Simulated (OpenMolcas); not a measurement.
# I³⁺: CASSCF and CASPT2 terms and fine-structure levels

Which level of I³⁺ lies lowest, and where do the others fall? The reference wave functions come first, then spin-orbit coupling, then second-order correlation under several settings.

Method: state-averaged CASSCF and CASPT2, spin-orbit coupling by RASSI with atomic mean-field integrals. Code: OpenMolcas 26.06.

### Step 1. What is computed

| Item | Value |
| --- | --- |
| Species | I³⁺ (iodine, Z = 53, 50 electrons) |
| Basis | ANO-RCC [10s9p8d5f3g], 139 functions |
| Scalar Hamiltonian | DKH2, point nucleus |
| Inactive shells | 1s 2s 2p 3s 3p 3d 4s 4p 4d |
| Active space | 4 electrons in 8 orbitals (5s 5p 6s 6p) |
| Some configurations of this space | 5p4, 5s 5p3, 5s2 5p2 |
| Orbitals | optimised for each spin and parity, averaged over the low roots |

Outer shells as boxes (Hund's rule):

5p4
```
5p [↑↓][↑ ][↑ ]
```

5s 5p3
```
5s [↑ ]
5p [↑ ][↑ ][↑ ]
```

5s2 5p2
```
5s [↑↓]
5p [↑ ][↑ ][  ]
```

Each step is its own input file, run in one work folder so that later steps find the files of earlier ones. Labels, J, g values, rates, χT and fits are worked out afterwards by a script from the matrices that RASSI stores.

### Step 2. One- and two-electron integrals

a.inp

```
&GATEWAY
Coord
1

I 0.0 0.0 0.0
Basis=ANO-RCC
Group=XYZ
NoMove
AngMom=0.0 0.0 0.0
AMFI
&SEWARD
```

On the command line:

```console
$ OMP_NUM_THREADS=1 MOLCAS_MEM=2252 MOLCAS_PROJECT=a pymolcas a.inp > a.log
```

The log of the run:

```text
Basis set label: I.ANO-RCC.........

      Electronic valence basis set:
      ------------------
      Associated Effective Charge  53.000000 au
      Associated Actual Charge     53.000000 au
      Nuclear Model: Point charge

      Shell  nPrim  nBasis  Cartesian Spherical Contaminant
         s      22      10        X
         p      19       9        X
         d      13       8                 X
         f       5       5                 X
         g       3       3                 X
                  Relativistic Douglas-Kroll-Hess integrals:
                    - DKH order of Hamiltonian: 2
                    - DKH order of Properties : 0
                  Atomic mean-field integrals
```

### Step 3. Start orbitals from a smaller active space

a.inp

```
&RASSCF
FileOrb=start.orb
Symmetry=1
Spin=3
nActEl=4 0 0
Inactive=14 9
Ras2=1 3
CIRoot=6 6 1
SDav=6
CIMx=300
Iter=120 100
PrWF=0.3
OrbListing=Nothing
MaxOrb=0
Atom
>>> COPY $Project.JobIph JOBPRE
```

Its output is not shown; its orbitals start the next step.

### Step 4. CASSCF: triplets of even parity, 3 roots

a.inp

```
&RASSCF
FileOrb=start.orb
Symmetry=1
Spin=3
nActEl=4 0 0
Inactive=14 9
Ras2=2 6
CIRoot=3 3 1
SDav=186
CIMx=300
Iter=120 100
PrWF=0.3
OrbListing=Nothing
MaxOrb=0
Atom
>>> COPY $Project.JobIph JOB001
```

The log of the run (excerpt; [...] marks lines left out):

```text
[...]
      Number of active orbitals                  8
[...]
      Spin quantum number                      1.0
[...]
      Active orbitals                            2   6
[...]
      Number of CSFs                           186
      Number of root(s) required                 3
[...]
      Convergence after  8 iterations
[...]
      Natural orbitals and occupation numbers for root  1
      sym 1:   1.977017   0.001344
      sym 2:   0.999632   0.999632   0.020396   0.000967   0.000967   0.000045
      Natural orbitals and occupation numbers for root  2
      sym 1:   1.977017   0.001344
      sym 2:   0.999632   0.020396   0.999632   0.000967   0.000045   0.000967
      Natural orbitals and occupation numbers for root  3
      sym 1:   1.977017   0.001344
      sym 2:   0.020396   0.999632   0.999632   0.000045   0.000967   0.000967
::    RASSCF root number  1 Total energy:  -7108.77713563
::    RASSCF root number  2 Total energy:  -7108.77713563
::    RASSCF root number  3 Total energy:  -7108.77713562
```

### Step 5. Reference wave functions, singlets of even parity, 11 roots

a.inp

```
&RASSCF
FileOrb=start.orb
Symmetry=1
Spin=1
nActEl=4 0 0
Inactive=14 9
Ras2=2 6
CIRoot=11 11 1
SDav=184
CIMx=300
Iter=120 100
PrWF=0.3
OrbListing=Nothing
MaxOrb=0
Atom
>>> COPY $Project.JobIph JOB002
```

The log of the run (excerpt; [...] marks lines left out):

```text
[...]
      Number of active orbitals                  8
[...]
      Spin quantum number                      0.0
[...]
      Active orbitals                            2   6
[...]
      Number of CSFs                           184
      Number of root(s) required                11
[...]
      Convergence after  8 iterations
[...]
      Natural orbitals and occupation numbers for root  1
      sym 1:   1.976915   0.001315
      sym 2:   1.325933   0.348026   0.344604   0.001499   0.000855   0.000853
      Natural orbitals and occupation numbers for root  2
      sym 1:   1.976915   0.001315
      sym 2:   1.001378   0.020371   0.997397   0.001289   0.000045   0.001291
      Natural orbitals and occupation numbers for root  3
      sym 1:   1.976915   0.001315
      sym 2:   1.008406   0.990289   0.020449   0.001296   0.001284   0.000047
::    RASSCF root number  1 Total energy:  -7108.72216101
::    RASSCF root number  2 Total energy:  -7108.72216101
[...]
::    RASSCF root number  8 Total energy:  -7107.70679352
::    RASSCF root number  9 Total energy:  -7107.70679352
::    RASSCF root number 10 Total energy:  -7107.70679352
::    RASSCF root number 11 Total energy:  -7107.70679352
```

### Step 6. Reference wave functions, quintets of odd parity, 1 root

a.inp

```
&RASSCF
FileOrb=start.orb
Symmetry=2
Spin=5
nActEl=4 0 0
Inactive=14 9
Ras2=2 6
CIRoot=1 1 1
SDav=40
CIMx=300
Iter=120 100
PrWF=0.3
OrbListing=Nothing
MaxOrb=0
Atom
>>> COPY $Project.JobIph JOB003
```

The log of the run (excerpt; [...] marks lines left out):

```text
[...]
      Number of active orbitals                  8
[...]
      Spin quantum number                      2.0
[...]
      Active orbitals                            2   6
[...]
      Number of CSFs                            40
      Number of root(s) required                 1
[...]
      Convergence after  7 iterations
[...]
      Natural orbitals and occupation numbers for root  1
      sym 1:   0.999712   0.000288
      sym 2:   0.999594   0.999594   0.999594   0.000406   0.000406   0.000406
::    RASSCF root number  1 Total energy:  -7108.51976520
```

### Step 7. CASSCF: triplets of odd parity, 9 roots

a.inp

```
&RASSCF
FileOrb=start.orb
Symmetry=2
Spin=3
nActEl=4 0 0
Inactive=14 9
Ras2=2 6
CIRoot=9 9 1
SDav=192
CIMx=300
Iter=120 100
PrWF=0.3
OrbListing=Nothing
MaxOrb=0
Atom
>>> COPY $Project.JobIph JOB004
```

On the command line:

```console
$ OMP_NUM_THREADS=1 MOLCAS_MEM=2252 MOLCAS_PROJECT=a pymolcas a.inp > a.log
```

The log of the run (excerpt; [...] marks lines left out):

```text
[...]
      Number of active orbitals                  8
[...]
      Spin quantum number                      1.0
[...]
      Active orbitals                            2   6
[...]
      Number of CSFs                           192
      Number of root(s) required                 9
[...]
      Convergence after  7 iterations
[...]
      Natural orbitals and occupation numbers for root  1
      sym 1:   0.999486   0.000514
      sym 2:   0.999267   0.998408   0.998111   0.000733   0.001592   0.001889
      Natural orbitals and occupation numbers for root  2
      sym 1:   0.999486   0.000514
      sym 2:   0.999401   0.998196   0.998189   0.000599   0.001811   0.001804
      Natural orbitals and occupation numbers for root  3
      sym 1:   0.999486   0.000514
      sym 2:   0.998150   0.999383   0.998253   0.001850   0.000617   0.001747
::    RASSCF root number  1 Total energy:  -7108.33729674
::    RASSCF root number  2 Total energy:  -7108.33729674
[...]
::    RASSCF root number  6 Total energy:  -7108.28393154
::    RASSCF root number  7 Total energy:  -7108.28393154
::    RASSCF root number  8 Total energy:  -7108.28393154
::    RASSCF root number  9 Total energy:  -7108.12368695
```

### Step 8. Reference wave functions, singlets of odd parity, 8 roots

a.inp

```
&RASSCF
FileOrb=start.orb
Symmetry=2
Spin=1
nActEl=4 0 0
Inactive=14 9
Ras2=2 6
CIRoot=8 8 1
SDav=152
CIMx=300
Iter=120 100
PrWF=0.3
OrbListing=Nothing
MaxOrb=0
Atom
>>> COPY $Project.JobIph JOB005
```

On the command line:

```console
$ OMP_NUM_THREADS=1 MOLCAS_MEM=2252 MOLCAS_PROJECT=a pymolcas a.inp > a.log
```

The log of the run (excerpt; [...] marks lines left out):

```text
[...]
      Number of active orbitals                  8
[...]
      Spin quantum number                      0.0
[...]
      Active orbitals                            2   6
[...]
      Number of CSFs                           152
      Number of root(s) required                 8
[...]
      Convergence after  7 iterations
[...]
      Natural orbitals and occupation numbers for root  1
      sym 1:   0.999079   0.000921
      sym 2:   0.998214   0.998209   0.998996   0.001786   0.001791   0.001004
      Natural orbitals and occupation numbers for root  2
      sym 1:   0.999079   0.000921
      sym 2:   0.998207   0.998216   0.998996   0.001793   0.001784   0.001004
      Natural orbitals and occupation numbers for root  3
      sym 1:   0.999079   0.000921
      sym 2:   0.998989   0.998134   0.998296   0.001011   0.001866   0.001704
::    RASSCF root number  1 Total energy:  -7108.13939149
::    RASSCF root number  2 Total energy:  -7108.13939149
[...]
::    RASSCF root number  5 Total energy:  -7108.13939149
::    RASSCF root number  6 Total energy:  -7108.08628624
::    RASSCF root number  7 Total energy:  -7108.08628624
::    RASSCF root number  8 Total energy:  -7108.08628624
```

### Step 9. RASSI: spin-orbit coupling between the states

a.inp

```
&RASSI
NrOfJobIphs=5 3 11 1 9 8
1 2 3
1 2 3 4 5 6 7 8 9 10 11
1
1 2 3 4 5 6 7 8 9
1 2 3 4 5 6 7 8
IphNames
JOB001
JOB002
JOB003
JOB004
JOB005
EJob
SpinOrbit
DIPRint=1.0
SOCoupling=1000.0
Subsets=2
MEES
Property=10
'ANGMOM' 1 'ANGMOM' 2 'ANGMOM' 3 'MLTPL  1' 1 'MLTPL  1' 2 'MLTPL  1' 3
'AMFI' 1 'AMFI' 2 'AMFI' 3 'MLTPL  2' 6
SOProperty=3
'ANGMOM' 1 'ANGMOM' 2 'ANGMOM' 3
```

On the command line:

```console
$ OMP_NUM_THREADS=1 MOLCAS_MEM=2252 MOLCAS_PROJECT=a pymolcas a.inp > a.log
```

The log of the run:

```text
SPIN-FREE ENERGIES:
  (Shifted by EMIN (a.u.) =      -7108.7771356251)

 SF State       Relative EMIN(au)   Rel lowest level(eV)    D:o, cm**(-1)      L_eff

     1             0.0000000000        0.0000000000              0.0000         1.0
     2             0.0000000000        0.0000000000              0.0000         1.0
     3             0.0000000000        0.0000000000              0.0000         1.0
     4             0.0549746109        1.4959353719          12065.5325         2.0
     5             0.0549746109        1.4959353719          12065.5325         2.0
     6             0.0549746109        1.4959353719          12065.5325         2.0
     7             0.0549746109        1.4959353719          12065.5325         2.0
     8             0.0549746109        1.4959353719          12065.5325         2.0
     9             0.1070824434        2.9138617287          23501.8798         0.0
    15             0.2573704270        7.0034060973          56486.2796         0.0
    16             0.4398388833       11.9686257384          96533.4768         2.0
    17             0.4398388833       11.9686257384          96533.4768         2.0
    18             0.4398388833       11.9686257384          96533.4768         2.0
    19             0.4398388833       11.9686257384          96533.4768         2.0
    20             0.4398388833       11.9686257384          96533.4768         2.0
    21             0.4932040815       13.4207667608         108245.7840         1.0
    22             0.4932040815       13.4207667608         108245.7840         1.0
    23             0.4932040815       13.4207667608         108245.7840         1.0
    25             0.6377441330       17.3539019282         139968.6585         2.0
    26             0.6377441330       17.3539019282         139968.6585         2.0
    27             0.6377441330       17.3539019282         139968.6585         2.0
    28             0.6377441330       17.3539019282         139968.6585         2.0
    29             0.6377441330       17.3539019282         139968.6585         2.0
    24             0.6534486740       17.7812442597         143415.4068         0.0
    30             0.6908493853       18.7989694601         151623.9142         1.0
    31             0.6908493853       18.7989694601         151623.9142         1.0
    32             0.6908493853       18.7989694601         151623.9142         1.0
    12             1.0703421077       29.1254925082         234912.9395         2.0
    13             1.0703421077       29.1254925082         234912.9395         2.0
    14             1.0703421077       29.1254925082         234912.9395         2.0
    10             1.0703421077       29.1254925082         234912.9395         2.0
    11             1.0703421077       29.1254925082         234912.9395         2.0
     Dipole printing threshold changed to   1.00000000E+00

++ Dipole transition strengths (spin-free states):
   -----------------------------------------------
     for osc. strength at least  1.00000000E+00

  ( Max oscillator strength is only   0.59359998498341771      )
--
Eigenvalues of complex Hamiltonian:
   -----------------------------------
  (Shifted by EMIN (a.u.) =      -7108.7771356251)

 SO State       Relative EMIN(au)   Rel lowest level(eV)    D:o, cm**(-1)     J-value

     1            -0.0409494988        0.0000000000              0.0000         0.0
     2            -0.0145933029        0.7171886262           5784.5164         1.0
     3            -0.0145933029        0.7171886262           5784.5164         0.6
     4            -0.0145933029        0.7171886261           5784.5164         0.6
     5             0.0059490825        1.2761754102          10293.0488         1.3
     6             0.0059490825        1.2761754103          10293.0488         1.8
     7             0.0059490825        1.2761754103          10293.0488         1.0
     8             0.0059490825        1.2761754105          10293.0488         1.8
     9             0.0059490825        1.2761754105          10293.0488         1.8
    10             0.0635961864        2.8448330205          22945.1257         1.8
    11             0.0635961864        2.8448330205          22945.1257         1.8
    12             0.0635961864        2.8448330206          22945.1257         1.1
    13             0.0635961864        2.8448330206          22945.1257         1.8
    14             0.0635961864        2.8448330206          22945.1257         1.3
    15             0.1188453364        4.3482389810          35070.9126         0.0
    16             0.2537889768        8.0202424999          64687.6183         1.3
    17             0.2537889768        8.0202424995          64687.6183         1.8
    18             0.2537889768        8.0202424996          64687.6183         1.8
    19             0.2537889768        8.0202424997          64687.6183         1.6
    20             0.2537889768        8.0202424999          64687.6183         1.3
    21             0.4287219375       12.7804108603         103080.9653         0.6
    22             0.4287219377       12.7804108662         103080.9654         0.7
    23             0.4287219377       12.7804108658         103080.9654         0.9
    24             0.4293400465       12.7972304633         103216.6246         1.3
    25             0.4293400465       12.7972304651         103216.6246         1.6
    26             0.4293400465       12.7972304648         103216.6246         1.2
    27             0.4293400467       12.7972304699         103216.6246         1.8
    28             0.4293400467       12.7972304699         103216.6246         1.8
    29             0.4412605615       13.1216042035         105832.8752         2.3
    30             0.4412605615       13.1216042034         105832.8752         2.6
    31             0.4412605615       13.1216042036         105832.8752         2.4
    32             0.4412605615       13.1216042031         105832.8752         2.4
    33             0.4412605615       13.1216042031         105832.8752         2.4
    34             0.4412605615       13.1216042025         105832.8752         2.2
    35             0.4412605615       13.1216042025         105832.8752         2.3
    36             0.4911106503       14.4780942242         116773.7051         0.0
    37             0.4965089024       14.6249881470         117958.4845         0.9
    38             0.4965089024       14.6249881464         117958.4845         0.7
    39             0.4965089026       14.6249881526         117958.4845         0.6
    40             0.5043787204       14.8391368036         119685.7099         1.8
    41             0.5043787204       14.8391368036         119685.7099         1.8
Weights of the five most important spin-orbit-free states for each spin-orbit state.

 SO State  Total energy (au)           Spin-free states, spin, and weights
 -------------------------------------------------------------------------------------------------------
    1        -0.040949       2 1.0  0.3088    1 1.0  0.3088    3 1.0  0.3088    9 0.0  0.0736    4 0.0  0.0000
    2        -0.014593       3 1.0  0.5000    2 1.0  0.4726    1 1.0  0.0274    6 0.0  0.0000    5 0.0  0.0000
    3        -0.014593       3 1.0  0.4997    1 1.0  0.4726    2 1.0  0.0277    5 0.0  0.0000    6 0.0  0.0000
    4        -0.014593       1 1.0  0.5000    2 1.0  0.4997    3 1.0  0.0003    5 0.0  0.0000    6 0.0  0.0000
    5         0.005949       3 1.0  0.5666    4 0.0  0.1492    2 1.0  0.1427    1 1.0  0.1412    5 0.0  0.0004
    6         0.005949       3 1.0  0.4256    1 1.0  0.4206    5 0.0  0.1389    6 0.0  0.0103    2 1.0  0.0042
    7         0.005949       3 1.0  0.4252    2 1.0  0.4213    6 0.0  0.1392    5 0.0  0.0103    1 1.0  0.0039
    8         0.005949       1 1.0  0.4273    2 1.0  0.4231    8 0.0  0.1373    7 0.0  0.0122    6 0.0  0.0000
    9         0.005949       2 1.0  0.4261    1 1.0  0.4243    7 0.0  0.1374    8 0.0  0.0122    3 1.0  0.0001
   10         0.063596       8 0.0  0.8486    1 1.0  0.0761    2 1.0  0.0734    7 0.0  0.0011    5 0.0  0.0003
   11         0.063596       7 0.0  0.8490    1 1.0  0.0748    2 1.0  0.0747    8 0.0  0.0011    6 0.0  0.0002
   12         0.063596       6 0.0  0.8487    3 1.0  0.0747    2 1.0  0.0673    1 1.0  0.0075    5 0.0  0.0013
```

Time for these steps: 67 s (1 thread of Arm Neoverse V1, shared host).

Spin-free terms, from the roots grouped by L:

| configuration | term | E (eV) |
| --- | --- | --- |
| 5s2 5p2 | 3P | 0.0000 |
| 5s2 5p2 | 1D | 1.4959 |
| 5s2 5p2 | 1S | 2.9139 |
| 5s 5p3 | 5S* | 7.0034 |
| 5s 5p3 | 3D* | 11.9686 |
| 5s 5p3 | 3P* | 13.4208 |
| 5s 5p3 | 1D* | 17.3539 |
| 5s 5p3 | 3S* | 17.7812 |

Levels with spin-orbit coupling, from the RASSI matrices grouped by J:

```json
{"Configuration": "5s2 5p2", "Term": "3P", "J": "0", "E (eV)": "0.0000", "g": "", "Leading %": "93"}
{"Configuration": "5s2 5p2", "Term": "3P", "J": "1", "E (eV)": "0.7172", "g": "1.501", "Leading %": "100"}
{"Configuration": "5s2 5p2", "Term": "3P", "J": "2", "E (eV)": "1.2762", "g": "1.426", "Leading %": "85"}
{"Configuration": "5s2 5p2", "Term": "1D", "J": "2", "E (eV)": "2.8448", "g": "1.075", "Leading %": "85"}
{"Configuration": "5s2 5p2", "Term": "1S", "J": "0", "E (eV)": "4.3482", "g": "", "Leading %": "93"}
{"Configuration": "5s 5p3", "Term": "5S*", "J": "2", "E (eV)": "8.0202", "g": "1.995", "Leading %": "98"}
{"Configuration": "5s 5p3", "Term": "3D*", "J": "1", "E (eV)": "12.7804", "g": "0.595", "Leading %": "90"}
{"Configuration": "5s 5p3", "Term": "3D*", "J": "2", "E (eV)": "12.7972", "g": "1.212", "Leading %": "87"}
{"Configuration": "5s 5p3", "Term": "3D*", "J": "3", "E (eV)": "13.1216", "g": "1.334", "Leading %": "100"}
{"Configuration": "5s 5p3", "Term": "3P*", "J": "0", "E (eV)": "14.4781", "g": "", "Leading %": "100"}
{"Configuration": "5s 5p3", "Term": "3P*", "J": "1", "E (eV)": "14.6250", "g": "1.416", "Leading %": "90"}
{"Configuration": "5s 5p3", "Term": "3P*", "J": "2", "E (eV)": "14.8391", "g": "1.453", "Leading %": "84"}
```

The table of levels holds 12 of 16 computed; the rest, higher up, is left out.

Transitions at CASSCF energies (vacuum wavelengths; branching counts decays inside the model space alone):

| upper | lower | type | λ (nm) | A (s-1) | branching % |
| --- | --- | --- | --- | --- | --- |
| 5s 5p3 3P* 1 | 5s2 5p2 3P0 | E1 | 84.78 | 7.61e+08 | 18.8 |
| 5s 5p3 3P* 2 | 5s2 5p2 3P1 | E1 | 87.8 | 1.74e+08 | 4.6 |
| 5s 5p3 3P* 1 | 5s2 5p2 3P1 | E1 | 89.15 | 2.22e+09 | 55.1 |
| 5s 5p3 3P* 0 | 5s2 5p2 3P1 | E1 | 90.1 | 4.06e+09 | 100.0 |
| 5s 5p3 3P* 2 | 5s2 5p2 3P2 | E1 | 91.41 | 3.53e+09 | 93.4 |
| 5s 5p3 3P* 1 | 5s2 5p2 3P2 | E1 | 92.88 | 9.46e+08 | 23.4 |
| 5s 5p3 3D* 1 | 5s2 5p2 3P0 | E1 | 97.01 | 1.94e+09 | 85.2 |
| 5s 5p3 3D* 2 | 5s2 5p2 3P1 | E1 | 102.6 | 1.98e+09 | 99.2 |
| 5s 5p3 3D* 1 | 5s2 5p2 3P1 | E1 | 102.8 | 2.94e+08 | 12.9 |
| 5s 5p3 3P* 2 | 5s2 5p2 1D2 | E1 | 103.4 | 7.40e+07 | 2.0 |
| 5s 5p3 3D* 3 | 5s2 5p2 3P2 | E1 | 104.7 | 1.52e+09 | 89.7 |
| 5s 5p3 3P* 1 | 5s2 5p2 1D2 | E1 | 105.2 | 7.65e+07 | 1.9 |
| 5s 5p3 3D* 2 | 5s2 5p2 3P2 | E1 | 107.6 | 7.84e+06 | 0.4 |
| 5s 5p3 3D* 1 | 5s2 5p2 3P2 | E1 | 107.8 | 2.55e+06 | 0.1 |
| 5s 5p3 3D* 3 | 5s2 5p2 1D2 | E1 | 120.6 | 1.75e+08 | 10.3 |
| 5s 5p3 3P* 1 | 5s2 5p2 1S0 | E1 | 120.6 | 3.14e+07 | 0.8 |
| 5s 5p3 3D* 2 | 5s2 5p2 1D2 | E1 | 124.6 | 7.66e+06 | 0.4 |
| 5s 5p3 3D* 1 | 5s2 5p2 1D2 | E1 | 124.8 | 2.54e+07 | 1.1 |
| 5s 5p3 3D* 1 | 5s2 5p2 1S0 | E1 | 147 | 1.49e+07 | 0.7 |
| 5s 5p3 5S* 2 | 5s2 5p2 3P1 | E1 | 169.8 | 3.27e+06 | 42.1 |
| 5s 5p3 5S* 2 | 5s2 5p2 3P2 | E1 | 183.8 | 4.31e+06 | 55.5 |
| 5s 5p3 5S* 2 | 5s2 5p2 1D2 | E1 | 239.6 | 1.86e+05 | 2.4 |

(Continued in part 2 of 3.)
